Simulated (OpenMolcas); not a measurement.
# Ir²⁺ among point charges: CASSCF and CASPT2 levels and susceptibility

How does a field of 6 point charges split the states of Ir²⁺, and what χT follows?

Program: OpenMolcas 26.06. Level of theory: state-averaged CASSCF and CASPT2, spin-orbit coupling by RASSI with atomic mean-field integrals. These are calculated values, not measurements, unless marked.

## Step 1: The atom as given

| Item | Value |
| --- | --- |
| Species | Ir²⁺ (iridium, Z = 77, 75 electrons) |
| Basis | ANO-RCC-VDZP [7s6p4d2f], 59 functions |
| Scalar Hamiltonian | DKH2, point nucleus |
| Inactive shells | 1s 2s 2p 3s 3p 3d 4s 4p 4d 4f 5s 5p |
| Active space | 7 electrons in 5 orbitals (5d) |
| Some configurations of this space | 5d7 |
| Orbitals | optimised for each spin and parity, averaged over all roots |

Outer shells as boxes (Hund's rule):

5d7
```
5d [↑↓][↑↓][↑ ][↑ ][↑ ]
```

The ion sits among 6 point charges of -1.7 e arranged as an octahedron (Oh), 1.99 Å from the ion.

Each step is its own input file, run in one work folder so that later steps find the files of earlier ones. Labels, J, g values, rates, χT and fits are worked out afterwards by a script from the matrices that RASSI stores. The input lists half of the charges; inversion (Group=XYZ) makes the rest.

## Step 2: GATEWAY and SEWARD: basis and integrals

File a.inp:

```
&GATEWAY
Coord
1

Ir 0.0 0.0 0.0
Basis=ANO-RCC-VDZP
Group=XYZ
NoMove
AngMom=0.0 0.0 0.0
AMFI
XField
3 Angstrom 0
1.990000 0.000000 0.000000 -1.700000
0.000000 1.990000 0.000000 -1.700000
0.000000 0.000000 1.990000 -1.700000
&SEWARD
```

On the command line:

```
> OMP_NUM_THREADS=1 MOLCAS_MEM=1689 MOLCAS_PROJECT=a pymolcas a.inp > a.log
```

What it wrote:

```text
Basis set label: IR.ANO-RCC...7S6P4D2F.

      Electronic valence basis set:
      ------------------
      Associated Effective Charge  77.000000 au
      Associated Actual Charge     77.000000 au
      Nuclear Model: Point charge

      Shell  nPrim  nBasis  Cartesian Spherical Contaminant
         s      24       7        X
         p      21       6        X
         d      15       4                 X
         f      11       2                 X
                  Relativistic Douglas-Kroll-Hess integrals:
                    - DKH order of Hamiltonian: 2
                    - DKH order of Properties : 0
                  Atomic mean-field integrals
```

## Step 3: Reference wave functions, quartets of even parity, 10 roots

File a.inp:

```
&RASSCF
FileOrb=start.orb
Symmetry=1
Spin=4
nActEl=7 0 0
Inactive=15 19
Ras2=5 0
CIRoot=10 10 1
SDav=10
CIMx=300
Iter=120 100
PrWF=0.3
OrbListing=Nothing
MaxOrb=0
>>> COPY $Project.JobIph JOB001
```

start.orb holds the contracted functions of the basis, ordered by shell, or the orbitals of the step before.

What it wrote, shortened:

```text
[...]
      Number of active orbitals                  5
[...]
      Spin quantum number                      1.5
[...]
      Active orbitals                            5   0
[...]
      Number of CSFs                            10
      Number of root(s) required                10
[...]
      Convergence after  8 iterations
[...]
      Natural orbitals and occupation numbers for root  1
      sym 1:   1.042207   1.957793   1.000000   1.957793   1.042207
      Natural orbitals and occupation numbers for root  2
      sym 1:   1.014060   1.014060   1.000000   1.985940   1.985940
      Natural orbitals and occupation numbers for root  3
      sym 1:   1.985944   1.985944   1.014056   1.014056   1.000000
::    RASSCF root number  1 Total energy: -17815.29725997
::    RASSCF root number  2 Total energy: -17815.29725997
::    RASSCF root number  3 Total energy: -17815.29725997
[...]
::    RASSCF root number  7 Total energy: -17815.19076212
::    RASSCF root number  8 Total energy: -17815.19076212
::    RASSCF root number  9 Total energy: -17815.19076212
::    RASSCF root number 10 Total energy: -17815.17351267
```

## Step 4: Reference wave functions, doublets of even parity, 40 roots

File a.inp:

```
&RASSCF
FileOrb=start.orb
Symmetry=1
Spin=2
nActEl=7 0 0
Inactive=15 19
Ras2=5 0
CIRoot=40 40 1
SDav=40
CIMx=300
Iter=120 100
PrWF=0.3
OrbListing=Nothing
MaxOrb=0
>>> COPY $Project.JobIph JOB002
```

What it wrote, shortened:

```text
[...]
      Number of active orbitals                  5
[...]
      Spin quantum number                      0.5
[...]
      Active orbitals                            5   0
[...]
      Number of CSFs                            40
      Number of root(s) required                40
[...]
      Convergence after  7 iterations
[...]
      Natural orbitals and occupation numbers for root  1
      sym 1:   0.068373   1.002299   1.970608   1.970935   1.987786
      Natural orbitals and occupation numbers for root  2
      sym 1:   1.002299   0.068373   1.982278   1.981951   1.965100
      Natural orbitals and occupation numbers for root  3
      sym 1:   1.002484   1.972052   1.027225   1.984682   1.013557
::    RASSCF root number  1 Total energy: -17815.28062755
::    RASSCF root number  2 Total energy: -17815.28062755
::    RASSCF root number  3 Total energy: -17815.23346651
[...]
::    RASSCF root number 27 Total energy: -17815.12931532
::    RASSCF root number 28 Total energy: -17815.12931532
::    RASSCF root number 29 Total energy: -17815.12931532
::    RASSCF root number 30 Total energy: -17815.11692767
```

## Step 5: RASSI: spin-orbit coupling between the states

File a.inp:

```
&RASSI
NrOfJobIphs=2 10 40
1 2 3 4 5 6 7 8 9 10
1 2 3 4 5 6 7 8 9 10 11 12 13 14 15 16 17 18 19 20 21 22 23 24 25 26 27
28 29 30 31 32 33 34 35 36 37 38 39 40
IphNames
JOB001
JOB002
EJob
SpinOrbit
DIPRint=1.0
SOCoupling=1000.0
Subsets=2
Property=9
'ANGMOM' 1 'ANGMOM' 2 'ANGMOM' 3 'MLTPL  1' 1 'MLTPL  1' 2 'MLTPL  1' 3
'AMFI' 1 'AMFI' 2 'AMFI' 3
SOProperty=3
'ANGMOM' 1 'ANGMOM' 2 'ANGMOM' 3
```

What it wrote:

```text
SPIN-FREE ENERGIES:
  (Shifted by EMIN (a.u.) =     -17815.2972599713)

 SF State       Relative EMIN(au)   Rel lowest level(eV)    D:o, cm**(-1)      L_eff

     1             0.0000000000        0.0000000000              0.0000         2.9
     2             0.0000000000        0.0000000000              0.0000         2.9
     3             0.0000000000        0.0000000000              0.0000         2.9
    11             0.0166324245        0.4525913267           3650.3952         3.9
    12             0.0166324245        0.4525913267           3650.3952         3.9
     6             0.0578564641        1.5743545915          12698.0261         3.0
     4             0.0578564641        1.5743545915          12698.0261         3.0
     5             0.0578564641        1.5743545915          12698.0261         3.0
    13             0.0637934594        1.7359084628          14001.0460         4.5
    14             0.0637934594        1.7359084628          14001.0460         4.5
    15             0.0637934594        1.7359084628          14001.0460         4.5
    16             0.0697794538        1.8987956701          15314.8199         3.7
    17             0.0697794538        1.8987956701          15314.8199         3.7
    18             0.0697794538        1.8987956701          15314.8199         3.7
    19             0.0880362501        2.3955884040          19321.7235         2.7
    20             0.0880362501        2.3955884040          19321.7235         2.7
    21             0.0880362501        2.3955884040          19321.7235         2.7
     7             0.1064978481        2.8979540796          23373.5760         1.2
     8             0.1064978481        2.8979540796          23373.5760         1.2
     9             0.1064978481        2.8979540796          23373.5760         1.2
    22             0.1142111613        3.1078440249          25066.4525         4.0
    23             0.1212055985        3.2981723570          26601.5541         4.4
    24             0.1212055985        3.2981723570          26601.5541         4.4
    25             0.1212055985        3.2981723570          26601.5541         4.4
    10             0.1237472999        3.3673355754          27159.3930         3.0
    26             0.1284566625        3.4954838594          28192.9786         4.4
    27             0.1284566625        3.4954838594          28192.9786         4.4
    28             0.1284566625        3.4954838594          28192.9786         4.4
    29             0.1355947467        3.6897210244          29759.6070         3.8
    30             0.1355947467        3.6897210244          29759.6070         3.8
    31             0.1531540026        4.1675327204          33613.4183         2.9
    32             0.1531540026        4.1675327204          33613.4183         2.9
    33             0.1531540026        4.1675327204          33613.4183         2.9
    34             0.1615964607        4.3972637076          35466.3236         4.1
    35             0.1615964607        4.3972637076          35466.3236         4.1
    36             0.1615964607        4.3972637076          35466.3236         4.1
    37             0.1679446551        4.5700068781          36859.5913         3.0
    38             0.1679446551        4.5700068781          36859.5913         3.0
    39             0.1679446551        4.5700068781          36859.5913         3.0
    40             0.1803323014        4.9070919052          39578.3654         3.7
Eigenvalues of complex Hamiltonian:
   -----------------------------------
  (Shifted by EMIN (a.u.) =     -17815.2972599713)

 SO State       Relative EMIN(au)   Rel lowest level(eV)    D:o, cm**(-1)     J-value

     1            -0.0275484951        0.0000000000              0.0000         3.5
     2            -0.0275484951        0.0000000000              0.0000         3.5
     3            -0.0255704868        0.0538243463            434.1226         3.2
     4            -0.0255704868        0.0538243463            434.1226         3.5
     5            -0.0255704868        0.0538243463            434.1226         3.1
     6            -0.0255704868        0.0538243463            434.1226         3.0
     7            -0.0146825444        0.3501003525           2823.7498         2.7
     8            -0.0146825444        0.3501003525           2823.7498         2.7
     9            -0.0146825444        0.3501003524           2823.7498         3.4
    10            -0.0146825444        0.3501003524           2823.7498         3.4
    11             0.0067817372        0.9341732102           7534.6151         2.4
    12             0.0067817372        0.9341732102           7534.6151         2.4
    13             0.0240477759        1.4040060578          11324.0725         3.0
    14             0.0240477759        1.4040060578          11324.0725         3.0
    15             0.0240477759        1.4040060577          11324.0725         3.3
    16             0.0240477759        1.4040060577          11324.0725         3.3
    17             0.0312521816        1.6000479253          12905.2568         2.8
    18             0.0312521816        1.6000479253          12905.2568         2.8
    19             0.0312521816        1.6000479250          12905.2568         2.8
    20             0.0312521816        1.6000479250          12905.2568         2.8
    21             0.0477658323        2.0494072511          16529.5842         3.0
    22             0.0477658323        2.0494072511          16529.5842         3.0
    23             0.0500764825        2.1122832469          17036.7133         2.5
    24             0.0500764825        2.1122832469          17036.7133         2.5
    25             0.0509779487        2.1368133914          17234.5623         2.6
    26             0.0509779487        2.1368133914          17234.5623         2.6
    27             0.0509779487        2.1368133915          17234.5623         2.9
    28             0.0509779487        2.1368133915          17234.5623         2.9
    29             0.0608624541        2.4057844863          19403.9605         3.4
    30             0.0608624541        2.4057844864          19403.9605         3.1
    31             0.0608624541        2.4057844864          19403.9605         3.1
    32             0.0608624541        2.4057844863          19403.9605         3.4
    33             0.0623996449        2.4476135786          19741.3349         2.0
    34             0.0623996449        2.4476135786          19741.3349         2.0
    35             0.0623996449        2.4476135783          19741.3349         2.4
    36             0.0623996449        2.4476135783          19741.3349         2.4
    37             0.0715563514        2.6967802544          21750.9996         3.8
    38             0.0715563514        2.6967802544          21750.9996         3.8
    39             0.0784434522        2.8841878153          23262.5435         2.6
    40             0.0784434522        2.8841878153          23262.5435         2.6
    41             0.0847794143        3.0565981272          24653.1265         2.1
Weights of the five most important spin-orbit-free states for each spin-orbit state.

 SO State  Total energy (au)           Spin-free states, spin, and weights
 -------------------------------------------------------------------------------------------------------
    1        -0.027548       1 1.5  0.3077    2 1.5  0.3077    3 1.5  0.3077   22 0.5  0.0291    6 1.5  0.0072
    2        -0.027548       1 1.5  0.3077    2 1.5  0.3077    3 1.5  0.3077   22 0.5  0.0291    6 1.5  0.0072
    3        -0.025570       2 1.5  0.3259    1 1.5  0.2292   11 0.5  0.1286   12 0.5  0.1088    3 1.5  0.0795
    4        -0.025570       3 1.5  0.2588    2 1.5  0.2502   12 0.5  0.2373    1 1.5  0.1255    6 1.5  0.0497
    5        -0.025570       3 1.5  0.3282    1 1.5  0.2523   11 0.5  0.1697   12 0.5  0.0677    2 1.5  0.0541
    6        -0.025570       1 1.5  0.2391    2 1.5  0.2159    3 1.5  0.1796   11 0.5  0.1764   12 0.5  0.0610
    7        -0.014683       2 1.5  0.3193    3 1.5  0.3108   11 0.5  0.1136    1 1.5  0.0772    6 1.5  0.0444
    8        -0.014683       2 1.5  0.3264    3 1.5  0.3234   11 0.5  0.1188    1 1.5  0.0575    6 1.5  0.0475
    9        -0.014683       1 1.5  0.4250    2 1.5  0.1454    3 1.5  0.1370   12 0.5  0.1226    5 1.5  0.0374
   10        -0.014683       1 1.5  0.3833    3 1.5  0.1719    2 1.5  0.1521   12 0.5  0.1098    5 1.5  0.0368
   11         0.006782       1 1.5  0.3183    2 1.5  0.3183    3 1.5  0.3183    5 1.5  0.0080    4 1.5  0.0080
   12         0.006782       1 1.5  0.3183    3 1.5  0.3183    2 1.5  0.3183    4 1.5  0.0080    5 1.5  0.0080
```

These steps: 13 s of run time, 1 thread, shared host.

Spin-free states, with their symmetry labels:

| state | degeneracy | E (cm-1) | free-ion L (%) |
| --- | --- | --- | --- |
| 4T1 | 3 | 0 | F (94) |
| 2E | 2 | 3650 | G (45) |
| 4T2 | 3 | 12698 | F (100) |
| 2T1 | 3 | 14001 | G (51) |
| 2T2 | 3 | 15315 | G (62) |
| 2T1 | 3 | 19322 | P (62) |
| 4T1 | 3 | 23374 | P (94) |
| 2A1 | 1 | 25066 | G (100) |
| 2T2 | 3 | 26602 | H (60) |
| 4A2 | 1 | 27159 | F (100) |
| 2T1 | 3 | 28193 | H (64) |
| 2E | 2 | 29760 | H (52) |
| 2T2 | 3 | 33613 | D (73) |
| 2T1 | 3 | 35466 | H (46) |
| 2T2 | 3 | 36860 | F (84) |
| 2E | 2 | 39578 | G (54) |
| 2A2 | 1 | 41142 | F (100) |
| 2T1 | 3 | 45046 | F (45) |
| 2E | 2 | 57752 | D (97) |
| 2T2 | 3 | 61349 | D (82) |

With spin-orbit coupling:

```
E (cm-1)  Degeneracy  Label  2S+1               g
     0.0           2     Γ6     4  4.73 4.73 4.73
   434.1           4     Γ8     4                
    2824           4     Γ8     4                
    7535           2     Γ7     4  0.39 0.39 0.39
   11324           4     Γ8     2                
   12905           4     Γ8     2                
   16530           2     Γ6     4  2.63 2.63 2.63
   17037           2     Γ7     4  0.83 0.83 0.83
   17235           4     Γ8     4                
   19404           4     Γ8     2                
   19741           4     Γ8     2                
   21751           2     Γ6     2  2.15 2.15 2.15
   23263           2     Γ7     4  0.32 0.32 0.32
   24653           2     Γ6     2  1.11 1.11 1.11
   25026           4     Γ8     2                
   27169           4     Γ8     4                
   27215           2     Γ7     4  0.80 0.80 0.80
   29675           2     Γ6     2  2.43 2.43 2.43
   29931           4     Γ8     4                
   31671           4     Γ8     2                
   32824           2     Γ7     2  1.64 1.64 1.64
   33945           2     Γ6     2  0.58 0.58 0.58
   34227           4     Γ8     2                
   35722           4     Γ8     2
```

Principal g values are given for doublets only; a zero marks a field direction without first-order Zeeman splitting.

Powder χT (cm³ K/mol): 2.11 at 2 K, 2.13 at 5 K, 2.16 at 10 K, 2.21 at 20 K, 2.37 at 50 K, 2.64 at 100 K, 2.87 at 150 K, 3.03 at 200 K, 3.13 at 250 K, 3.20 at 300 K.

A ligand-field fit to the states below 45000 cm-1 gives 10Dq = 13336 cm-1, B = 797 cm-1 and C = 3276 cm-1 (C/B = 4.11), with a deviation of 402 cm-1.

Orbitals of the lowest block (energies include the constant potential of the surroundings):

| shell | space | energy (hartree) | mean occupation | ⟨r²⟩ (bohr²) |
| --- | --- | --- | --- | --- |
| 1s | inactive | -2804.2267 | 2.000 | 0.000388 |
| 2s | inactive | -494.6755 | 2.000 | 0.00633 |
| 2p | inactive | -431.5433 | 6.000 | 0.00529 |
| 3s | inactive | -116.5879 | 2.000 | 0.0413 |
| 3p | inactive | -97.6826 | 6.000 | 0.0421 |
| 3d | inactive | -75.8632 | 10.000 | 0.0352 |
| 4s | inactive | -24.5651 | 2.000 | 0.203 |
| 4p | inactive | -18.2189 | 6.000 | 0.229 |
| 4d | inactive | -10.0723 | 10.000 | 0.264 |
| 4f | inactive | -1.0108 | 14.000 | 0.343 |
| 5s | inactive | -2.2099 | 2.000 | 1.11 |
| 5p | inactive | -0.4566 | 6.000 | 1.47 |
| 5d | RAS2 |  | 7.000 | 3.27 |

(Part 1 of 2 ends here.)

Of two timed runs behind this, the shorter took 6.1 s of wall time and the longer 13 s, on one thread (processor not recorded).
